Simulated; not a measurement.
# GdO: what a guessed cell relaxes into

Aim: relax a trial structure of GdO and see where it ends.

Program: an electronic-structure code. Level of theory: DFT PBE, scalar-relativistic, plane waves, PAW. These are calculated values, not measurements.

### Step 1. Starting point

Symmetry: Fm-3m, No. 225, cubic system. The conventional cell has a = 5.054 Å, b = 5.054 Å, c = 5.054 Å, α = 90.00°, β = 90.00°, γ = 90.00°. Around Gd (site symmetry m-3m) lie 6 O at 2.53 Å. O (site symmetry m-3m) is surrounded by 6 Gd at 2.53 Å.

Structure file:

```
CELL_PARAMETERS angstrom
0.00000 2.52688 2.52688
2.52688 0.00000 2.52688
2.52688 2.52688 0.00000
ATOMIC_POSITIONS crystal
Gd 0.50000 0.50000 0.50000
O 0.00000 0.00000 0.00000
```

The cell is invented: species swapped into a database cell of TbSe (Fm-3m, No. 225), with Gd on the Tb sites and O on the Se sites. The dimensions are guesses.

### Step 2. Probe: one point on a coarse mesh

Contents of input.yaml:

```yaml
crystal:
  lattice:
    - [0.0, 2.52687897, 2.52687897]
    - [2.52687897, 0.0, 2.52687897]
    - [2.52687897, 2.52687897, 0.0]
  atoms:
    - { symbol: Gd, position: [0.5, 0.5, 0.5], spin: 7.0 }
    - { symbol: O, position: [0.0, 0.0, 0.0] }
basis:
  ecutwfc: 420
kpoints:
  mp_grid: { grid: [6, 6, 6] }
hamiltonian:
  xc: pbe
scf:
  occupations: { method: gaussian, width: 0.1 }
  lower_state_search: "off"
output:
  forces: true
  stress: true
  eigenvalues: true
  populations: true
magnetization:
  spin_polarized: true
```

Run with:

```sh
$ dft run input.yaml --threads 1 --pin off --max-ram 2048MiB --backend cpu --events-out ev --progress --plain --runs-dir out
```

What it wrote, shortened:

```text
[...]
SCF converged after 16 iterations
an eigenvalue changed by more than its tolerance at an iteration that met the thresholds in force, so the SCF went on 1 time: the last check found none over its tolerance
Magnetization: 6.9241 μB (15.4621 up, 8.5379 down)
Absolute magnetization: 6.9690 μB (∫|ρ↑−ρ↓|, with the PAW one-centre terms)
Spin contamination: 0.0223 ħ² per cell (⟨S²⟩ above its minimum at these occupations)
Per-site moments (μB) at R_I (Å): [(6.759516601387002, 1.042337575125), (-0.016448151937076678, 1.042337575125)]
Free energy (F): -9902.693009 eV
[...]
E sigma→0 (E₀):  -9902.691186 eV
Entropy (-TS):   -0.003645 eV (-1.823 meV/atom)
Fermi energy:    15.761261 eV
[...]
  atom   1  Gd     0.00000000    -0.00000000    -0.00000000
  atom   2  O     -0.00000000     0.00000000     0.00000000
[...]
--- Stress (GPa, compression-positive) ---
      -10.152627       0.000000       0.000000
       -0.000000     -10.152627      -0.000000
       -0.000000       0.000000     -10.152627
  P = ⅓ Tr σ = -10.1526 GPa (-101.526 kbar)
--- Band table (eV; the first three rows and the last of 32) ---
  k-point 0 ↑: bands = ["-29.6152", "-6.7748", "-6.7748", "-6.7748", "-4.0016", "10.3094", "10.3094", "10.3094", "11.1988", "11.3317", "11.3317", "11.3317", "12.2841", "12.2841", "12.2841", "14.7121", "16.4290", "16.4290", "16.4290", "18.5343"]
[...]
--- Löwdin populations: 2 sites ---
  site symbol       q [e]    m [muB]
     0     Gd     17.3627     6.9429
     1      O      6.5901    -0.0146
  spilling = 0.001968 (of n_electrons = 24.000000)
```

It took 2.1 s on 1 thread of Intel Xeon Platinum 8488C (Sapphire Rapids), shared host; peak memory 0.41 GiB.

Per atom:

| atom | moment in the atom's sphere (μB) | Löwdin electrons |
| --- | --- | --- |
| Gd1 | 6.76 | 17.36 |
| O2 | -0.02 | 6.59 |

Read-out: pressure -10.2 GPa, largest force 0.00 eV/Å, gap on this mesh none (metal). A guess like this is first relaxed loosely on the coarse mesh.

### Step 3. A loose first relaxation

input.yaml: that of step 2 with these lines changed.

```diff
@@ -24 +24,6 @@
   spin_polarized: true
+relax:
+  adjacent_minimum: "off"
+  f_tol: 0.04
+  max_steps: 70
+  cell: { stress_tol: 0.4 }
```

Run with:

```sh
$ dft run input.yaml --threads 1 --pin off --max-ram 2048MiB --backend cpu --events-out ev --progress --plain --runs-dir out
```

What it wrote:

```text
Warning: RAYON_NUM_THREADS=1 ignored (pool sized by the plan → 1); use --threads N
Gd: projections on atomic orbitals take those of the free atom [Kr 4d10] 4f7 5s2 5p6 5d1 6s2, of charge +0.00 (hamiltonian.pseudopotentials.projection_atoms); the dataset's partial waves leave at most 2.5e-4 of an orbital's norm unspanned inside its sphere
Engine: dft, x86_64-unknown-linux-gnu
Pseudopotentials: kind: paw
Pseudopotential: Gd, paw, valence charge 18, recommended cutoff 420 eV (normal), Gd.paw
Pseudopotential: O, paw, valence charge 6, recommended cutoff 420 eV (normal), O.paw
Functional definition: PBE
  parameter kappa = 0.804
  parameter beta = 0.06672455060314922
  exchange = pbe_x(kappa = kappa, mu = beta*pi^2/3)
  correlation = pbe_c(beta = beta)
Crystal: 2 atoms, lattice volume = 32.269 Å³
Basis set: ecut = 420 eV, 609 PW (Γ), exchange–correlation on 48×48×48 points (8 copies of the dense FFT grid, shifted against one another)
Bands: 20, of which v1, the nominal top of the filled ones, is band 12 counted from 1 (11 counted from 0)
Symmetry: 48 space group operations
Space group: Fm-3m (ITA 225), of the structure as read, at distance tolerance 3.2e-5 Å
Magnetic group: BNS 225.116 (UNI 1618), of the structure as read, at distance tolerance 3.2e-5 Å
k-points: 16 of 216
Non-local potential: Gd, projectors of the file, l = 0: 3, l = 1: 2, l = 2: 2, l = 3: 3
Non-local potential: O, projectors of the file, l = 0: 2, l = 1: 2, l = 2: 1
PAW form: soft (Blöchl's): semilocal exchange-correlation on the pseudo side does not see the compensation charge
PAW one-centre angular grid: Gd, 590 points (default); XC on 64 Gauss nodes
PAW one-centre angular grid: O, 110 points (default); XC on 64 Gauss nodes
Initial density: superposition of atomic densities (chi_scale 0.1, normalization cell, long waves kept (reshape's long-wave potential 0.00 eV rms))
Starting moments: Σ|m| = 7 μB on 1 of 2 sites
Initial wavefunctions: pseudopotential atomic-orbital guess
Functional: x = pbe(κ = 0.804, μ = 0.2195149727645171), c = pbe(β = 0.06672455060314922)
SCF iter   1: F=—  HF=-9901.538213 eV  |F-HF|=—  |Δ(HF+E_count)|=         —  Δρ=2.63e-1 (↑2.63e-1 ↓1.59e-1)  dr2=1.37e1  dr2_m=1.11e1  M=6.083 μB ∫|m|=6.296 μB  β_m=0.67  ethr=3.10e-3  ⟨swp⟩=5.4  Hψ=2601  notcnv=0
Mixer restart at iter 1: flushing history
preconditioner: auto → Kerker (q_TF=auto, 2.597 Å⁻¹)  [metal: Δε(μ)=0.017 eV  Ē_g=12.254 eV  σ=0.100 eV  W_gap=0.09  n_scr=14 (ndim 8)  ℏωp=30.7 eV  f_vac=0.000  D(μ)=14.61/eV (n_scr^D=410)]
spin=Collinear: Kerker preconditioning applied to the charge; magnetization (m = ρ↑ − ρ↓) channel mixes plain (no charge-response kernel on spin).
SCF iter   2: F=—  HF=-9900.348301 eV  |F-HF|=—  |Δ(HF+E_count)|=    1.19e0  Δρ=1.43e-1 (↑1.29e-1 ↓1.43e-1)  dr2=8.97e-1  dr2_m=5.23e0  M=6.701 μB ∫|m|=6.857 μB  β_m=0.83  ethr=3.10e-3  ⟨swp⟩=3.3  Hψ=1625  notcnv=0  defer=35
Mixer restart at iter 2: flushing history
SCF iter   3: F=—  HF=-9899.106268 eV  |F-HF|=—  |Δ(HF+E_count)|=    1.24e0  Δρ=3.28e-2 (↑3.28e-2 ↓3.16e-2)  dr2=4.01e-1  dr2_m=2.23e-1  M=6.530 μB ∫|m|=6.655 μB  β_m=0.75  ethr=3.10e-3  ⟨swp⟩=2.1  Hψ=1424  notcnv=0  defer=30
Mixer restart at iter 3: flushing history
SCF iter   4: F=—  HF=-9900.149712 eV  |F-HF|=—  |Δ(HF+E_count)|=    1.04e0  Δρ=2.47e-2 (↑1.77e-2 ↓2.47e-2)  dr2=1.15e-1  dr2_m=9.16e-2  M=6.655 μB ∫|m|=6.750 μB  β_m=0.05  ethr=1.67e-3  ⟨swp⟩=2.0  Hψ=889  notcnv=0  defer=27
Mixer restart at iter 4: flushing history
SCF iter   5: F=—  HF=-9900.203575 eV  |F-HF|=—  |Δ(HF+E_count)|=   5.39e-2  Δρ=2.40e-2 (↑1.71e-2 ↓2.40e-2)  dr2=1.10e-1  dr2_m=8.47e-2  M=6.657 μB ∫|m|=6.750 μB  β_m=0.07  ethr=4.79e-4  ⟨swp⟩=1.0  Hψ=635  notcnv=0  defer=28
Mixer restart at iter 5: flushing history
SCF iter   6: F=—  HF=-9900.282610 eV  |F-HF|=—  |Δ(HF+E_count)|=   7.90e-2  Δρ=2.31e-2 (↑1.63e-2 ↓2.31e-2)  dr2=1.04e-1  dr2_m=7.63e-2  M=6.661 μB ∫|m|=6.751 μB  β_m=0.03  ethr=4.58e-4  ⟨swp⟩=1.0  Hψ=611  notcnv=0  defer=28
Mixer restart at iter 6: flushing history
spin-set hold released at iteration 6 (site moments contracting): the magnetisation degrees of freedom join the quasi-Newton model from the next iteration; the mixer history was flushed
SCF iter   7: F=—  HF=-9900.428892 eV  |F-HF|=—  |Δ(HF+E_count)|=   1.46e-1  Δρ=2.28e-2 (↑1.60e-2 ↓2.28e-2)  dr2=9.67e-2  dr2_m=7.52e-2  M=6.669 μB ∫|m|=6.758 μB  β_m=0.30  ethr=4.34e-4  ⟨swp⟩=1.0  Hψ=611  notcnv=0  defer=28
SCF iter   8: F=—  HF=-9902.689429 eV  |F-HF|=—  |Δ(HF+E_count)|=    2.26e0  Δρ=1.37e-2 (↑4.20e-3 ↓1.37e-2)  dr2=4.84e-2  dr2_m=1.66e-2  M=6.927 μB ∫|m|=6.972 μB  β_m=0.53  ethr=4.03e-4  ⟨swp⟩=3.0  Hψ=1399  notcnv=0  defer=29
SCF iter   9: F=—  HF=-9902.696526 eV  |F-HF|=—  |Δ(HF+E_count)|=   7.10e-3  Δρ=8.79e-3 (↑2.19e-3 ↓8.79e-3)  dr2=2.57e-2  dr2_m=4.33e-3  M=6.931 μB ∫|m|=6.977 μB  β_m=0.75  ethr=2.02e-4  ⟨swp⟩=2.0  Hψ=1196  notcnv=0  defer=27
SCF iter  10: F=—  HF=-9902.699302 eV  |F-HF|=—  |Δ(HF+E_count)|=   2.78e-3  Δρ=6.46e-3 (↑2.21e-3 ↓6.46e-3)  dr2=1.59e-2  dr2_m=1.71e-3  M=6.899 μB ∫|m|=6.943 μB  β_m=0.55  ethr=1.07e-4  ⟨swp⟩=2.1  Hψ=1158  notcnv=0  defer=27
SCF iter  11: F=—  HF=-9902.692907 eV  |F-HF|=—  |Δ(HF+E_count)|=   6.40e-3  Δρ=1.09e-3 (↑7.00e-4 ↓1.09e-3)  dr2=1.08e-3  dr2_m=2.64e-5  M=6.927 μB ∫|m|=6.971 μB  β_m=0.52  ethr=6.64e-5  ⟨swp⟩=2.6  Hψ=1191  notcnv=0  defer=27
SCF iter  12: F=—  HF=-9902.692797 eV  |F-HF|=—  |Δ(HF+E_count)|=   1.10e-4  Δρ=3.11e-4 (↑2.87e-4 ↓3.11e-4)  dr2=5.04e-5  dr2_m=1.15e-5  M=6.925 μB ∫|m|=6.969 μB  β_m=0.76  ethr=4.51e-6  ⟨swp⟩=2.4  Hψ=947  notcnv=0  defer=27
SCF iter  13: F=—  HF=-9902.692996 eV  |F-HF|=—  |Δ(HF+E_count)|=   1.99e-4  Δρ=2.74e-4 (↑3.73e-5 ↓2.74e-4)  dr2=1.73e-5  dr2_m=5.46e-6  M=6.924 μB ∫|m|=6.968 μB  β_m=0.88  ethr=2.10e-7  ⟨swp⟩=2.1  Hψ=1017  notcnv=0  defer=34
SCF iter  14: F=—  HF=-9902.693008 eV  |F-HF|=—  |Δ(HF+E_count)|=   1.18e-5  Δρ=2.99e-5 (↑2.31e-5 ↓2.99e-5)  dr2=6.59e-7  dr2_m=7.69e-8  M=6.924 μB ∫|m|=6.969 μB  β_m=0.94  ethr=7.19e-8  ⟨swp⟩=2.1  Hψ=944  notcnv=0  defer=34
iter 15 did not close the SCF: its close was put off until two iterations running show no level that it waits for move by more than its bar (scf_convergence_deferred on its scf_iter line)
SCF iter  15: F=-9902.693009 eV  HF=-9902.693009 eV  |F-HF|=5.48e-9  |Δ(HF+E_count)|=   4.37e-7  Δρ=1.10e-5 (↑7.02e-6 ↓1.10e-5)  dr2=5.09e-8  dr2_m=1.55e-8  M=6.924 μB ∫|m|=6.969 μB  β_m=0.97  ethr=4.17e-10  ⟨swp⟩=7.6  Hψ=3346  notcnv=0
iter 16 did not close the SCF: its close was put off until two iterations running show no level that it waits for move by more than its bar (scf_convergence_deferred on its scf_iter line)
SCF iter  16: F=-9902.693009 eV  HF=-9902.693009 eV  |F-HF|=1.09e-9  |Δ(HF+E_count)|=   1.44e-8  Δρ=3.79e-6 (↑2.22e-6 ↓3.79e-6)  dr2=2.90e-9  dr2_m=2.18e-9  M=6.924 μB ∫|m|=6.969 μB  β_m=0.99  ethr=2.12e-10  ⟨swp⟩=2.2  Hψ=1986  notcnv=0
SCF iter  17: F=-9902.693009 eV  HF=-9902.693009 eV  |F-HF|=2.00e-11  |Δ(HF+E_count)|=   1.53e-9  Δρ=2.98e-7 (↑2.92e-7 ↓2.98e-7)  dr2=6.44e-11  dr2_m=1.20e-11  M=6.924 μB ∫|m|=6.969 μB  ethr=1.21e-11  ⟨swp⟩=1.7  Hψ=1779  notcnv=0
SCF 1 converged in 17 iterations: F = -9902.693009 eV  dr2 = 6.44e-11
relax step   1: F+E_penalty+E_count = -9902.69300877 eV  Δ(F+E_penalty+E_count) = +0.000e0 eV  max|allowed force component| = 1.194e-28 eV/Å  Δτ_max = 0.0000 Å  P = -10.153 GPa  Ω = 32.269 Å³  (17 SCF iters, dr2 threshold 1.00e-7 eV, accepted)
[... 22 lines left out ...]
relax step   2: F+E_penalty+E_count = -9902.74871228 eV  Δ(F+E_penalty+E_count) = -5.570e-2 eV  max|allowed force component| = 4.615e-29 eV/Å  Δτ_max = 0.0000 Å  P = +9.693 GPa  Ω = 27.776 Å³  energy of the carried Pulay correction = +1.193e-2 eV  (10 SCF iters, dr2 threshold 2.00e-7 eV, accepted)
[... 18 lines left out ...]
relax step   3: F+E_penalty+E_count = -9902.79195178 eV  Δ(F+E_penalty+E_count) = -4.324e-2 eV  max|allowed force component| = 8.464e-30 eV/Å  Δτ_max = 0.0000 Å  P = -1.218 GPa  Ω = 29.803 Å³  energy of the carried Pulay correction = +6.335e-3 eV  (10 SCF iters, dr2 threshold 2.00e-7 eV, accepted)
[... 10 lines left out ...]
relax step   4: F+E_penalty+E_count = -9902.79361606 eV  Δ(F+E_penalty+E_count) = -1.664e-3 eV  max|allowed force component| = 1.778e-29 eV/Å  Δτ_max = 0.0000 Å  P = -0.131 GPa  Ω = 29.562 Å³  energy of the carried Pulay correction = +6.981e-3 eV  (5 SCF iters, dr2 threshold 2.00e-7 eV, accepted)
[... 11 lines left out ...]
relax step   5: F+E_penalty+E_count = -9902.78940015 eV  Δ(F+E_penalty+E_count) = +4.216e-3 eV  max|allowed force component| = 2.288e-29 eV/Å  Δτ_max = 0.0000 Å  P = -0.415 GPa  Ω = 29.562 Å³  stress off target by 4.15e-1 GPa  SCF on the basis re-selected at this cell (its energy is not comparable with the rows above)  (6 SCF iters)
[... 10 lines left out ...]
relax step   6: F+E_penalty+E_count = -9902.78974393 eV  Δ(F+E_penalty+E_count) = -3.438e-4 eV  max|allowed force component| = 9.598e-30 eV/Å  Δτ_max = 0.0000 Å  P = -0.009 GPa  Ω = 29.474 Å³  energy of the carried Pulay correction = +2.274e-4 eV  (4 SCF iters, dr2 threshold 2.00e-7 eV, accepted)
[... 9 lines left out ...]
relax step   7: F+E_penalty+E_count = -9902.78941192 eV  Δ(F+E_penalty+E_count) = +3.320e-4 eV  max|allowed force component| = 1.216e-29 eV/Å  Δτ_max = 0.0000 Å  P = -0.019 GPa  Ω = 29.474 Å³  stress off target by 1.90e-2 GPa  SCF on the basis re-selected at this cell (its energy is not comparable with the rows above)  (5 SCF iters)
basis re-selected at this cell: Δ(F+E_penalty+E_count) = +3.320e-4 eV, ΔP = -0.010 GPa vs the last step (what re-selecting the basis moved, of the pressure what is left beyond the Pulay correction that the steps carried, after the strain that the cell walked since its last selection, with what the two solves' SCF thresholds leave and, on support functions, any second-order correction that the steps lacked; it is no measure of the basis error at this ecutwfc). This SCF's stress stands 1.90e-2 GPa from its target on what of the cell is left free (relax.cell.stress_tol is 4.00e-1 GPa) and its largest allowed force component is 1.22e-29 eV/Å (relax.f_tol is 4.00e-2 eV/Å): within both
SCF converged after 5 iterations
Magnetization: 6.9252 μB (15.4626 up, 8.5374 down)
Absolute magnetization: 6.9620 μB (∫|ρ↑−ρ↓|, with the PAW one-centre terms)
Spin contamination: 0.0242 ħ² per cell (⟨S²⟩ above its minimum at these occupations)
Per-site moments (μB) at R_I (Å): [(6.747804134199011, 1.0113353221051875), (-0.011961487370294911, 1.0113353221051875)]
Free energy (F): -9902.789412 eV
Harris-Foulkes:  -9902.789412 eV  (|F-HF|=7.28e-11)
Internal energy: -9902.786920 eV  (E = F + TS)
E sigma→0 (E₀):  -9902.788166 eV
Entropy (-TS):   -0.002492 eV (-1.246 meV/atom)
Fermi energy:    17.348634 eV
--- Per-component energies (eV) ---
  E_band       = 93.558751
  E_kinetic    = 580.319785
  E_local      = -1937.534356  (includes V_loc(G=0)·N_el)
  E_nonlocal   = 340.978308
  E_hartree    = 800.348054
  E_xc         = -308.600233
  E_vxc        = -349.329106  (∫ρ·V_xc dr)
  E_paw        = -6609.149088  (= ΣΔE_a)
  E_vpaw       = -141.573587  (= ΣTr[D̂ρ^β])
  E_aug_tail   = 0.002417  (compensation charges beyond the density's cutoff)
  E_ewald      = -2769.151808
  E_smearing   = -0.002492  (= −TS)
  E_closure    = 0.000000  (closes the sum)
  Σ components = -9902.789412   (vs F -9902.789412, Δ=0.00e0)
--- Forces (eV/Å), atoms counted from 1 ---
  atom   1  Gd     0.00000000     0.00000000     0.00000000
  atom   2  O     -0.00000000     0.00000000     0.00000000
  max |Σ_I F_I| component: 2.20e-29 eV/Å
--- Stress (GPa, compression-positive) ---
       -0.018963      -0.000000      -0.000000
       -0.000000      -0.018963      -0.000000
       -0.000000       0.000000      -0.018963
  P = ⅓ Tr σ = -0.0190 GPa (-0.190 kbar)
--- Band table (eV; the first three rows and the last of 32) ---
  k-point 0 ↑: bands = ["-27.9067", "-4.9671", "-4.9671", "-4.9671", "-2.7784", "11.6940", "11.6940", "11.6940", "12.8527", "13.0583", "13.0583", "13.0583", "14.0022", "14.0022", "14.0022", "16.7875", "18.0088", "18.0088", "18.0088", "20.3337"]
  k-point 1 ↑: bands = ["-27.8767", "-5.6131", "-4.9931", "-4.9931", "-2.1846", "11.1981", "11.5531", "11.5531", "12.8756", "13.0063", "13.0063", "13.0600", "13.4989", "13.6134", "13.6134", "18.0476", "18.1502", "18.6633", "18.6633", "21.2959"]
  k-point 2 ↑: bands = ["-27.8160", "-6.4791", "-5.0443", "-5.0443", "-1.4255", "10.2476", "11.2080", "11.2080", "12.9111", "12.9199", "12.9199", "13.0634", "13.1218", "13.1443", "13.1443", "18.5662", "20.1726", "20.1726", "20.5739", "23.2817"]
  k-point 15 ↓: bands = ["-24.7242", "-4.0954", "-3.8615", "-3.4559", "-1.5849", "11.4858", "12.3418", "12.3786", "16.7438", "17.8444", "18.0017", "18.0534", "18.0852", "18.1069", "18.2601", "18.6852", "21.0199", "21.9789", "24.6731", "24.7283"]
--- Relaxed structure (5 steps of the walk, 5 accepted, 2 SCFs on fresh bases) ---
  F+E_penalty+E_count = -9902.78941192 eV   max|allowed force component| = 1.216e-29 eV/Å   (the final SCF, on the basis selected at the relaxed cell)
  cell:  # Å, volume = 29.4743 Å³
    - [-4.6176808864547304e-34, 2.4517219929822724, 2.4517219929822724]
    - [2.4517219929822724, 3.662298630286806e-34, 2.4517219929822724]
    - [2.4517219929822724, 2.4517219929822724, -3.821529024671693e-34]
  atoms:
    - { symbol: Gd, position: [0.5, 0.5, 0.5] }
    - { symbol: O, position: [-1.9308493139983088e-33, 1.7276020177879776e-33, 1.727602017787957e-33] }
--- Löwdin populations: 2 sites ---
  site symbol       q [e]    m [muB]
     0     Gd     17.4166     6.9368
     1      O      6.5401    -0.0072
  spilling = 0.001807 (of n_electrons = 24.000000)
```

Wall time 8.2 s (1 thread of Intel Xeon Platinum 8488C (Sapphire Rapids), shared host); peak memory 0.43 GiB.

Step by step:

```csv
step,E - E(step 1) (eV/cell),largest force component (eV/Å),pressure (GPa),volume (Å³)
1,0.0000,0.0000,-10.15,32.27
2,-0.0557,0.0000,9.69,27.78
3,-0.0989,0.0000,-1.22,29.80
4,-0.1006,0.0000,-0.13,29.56
5,-0.0964,0.0000,-0.41,29.56
6,-0.0967,0.0000,-0.01,29.47
7,-0.0964,0.0000,-0.02,29.47
```

Step 1 is the start. Steps 5, 7 each repeat the geometry before them on a plane-wave basis chosen anew, so the energy can jump there without any move.

Lengths and angles in the start's conventional setting:

|  | before | after | change |
| --- | --- | --- | --- |
| a (Å) | 5.054 | 4.903 | -3.0 % |
| b (Å) | 5.054 | 4.903 | -3.0 % |
| c (Å) | 5.054 | 4.903 | -3.0 % |
| volume (Å³/atom) | 16.13 | 14.74 | -8.7 % |
| shortest distance (Å) | 2.527 | 2.452 | -3.0 % |
| space group (0.01 Å) | Fm-3m | Fm-3m | same |

Forces and stress were held to the start's 48 operations: a distortion of lower symmetry was not tested.

Site by site:

| atom | moment in the atom's sphere (μB) | Löwdin electrons |
| --- | --- | --- |
| Gd1 | 6.75 | 17.42 |
| O2 | -0.01 | 6.54 |

(Continued in part 2 of 3.)
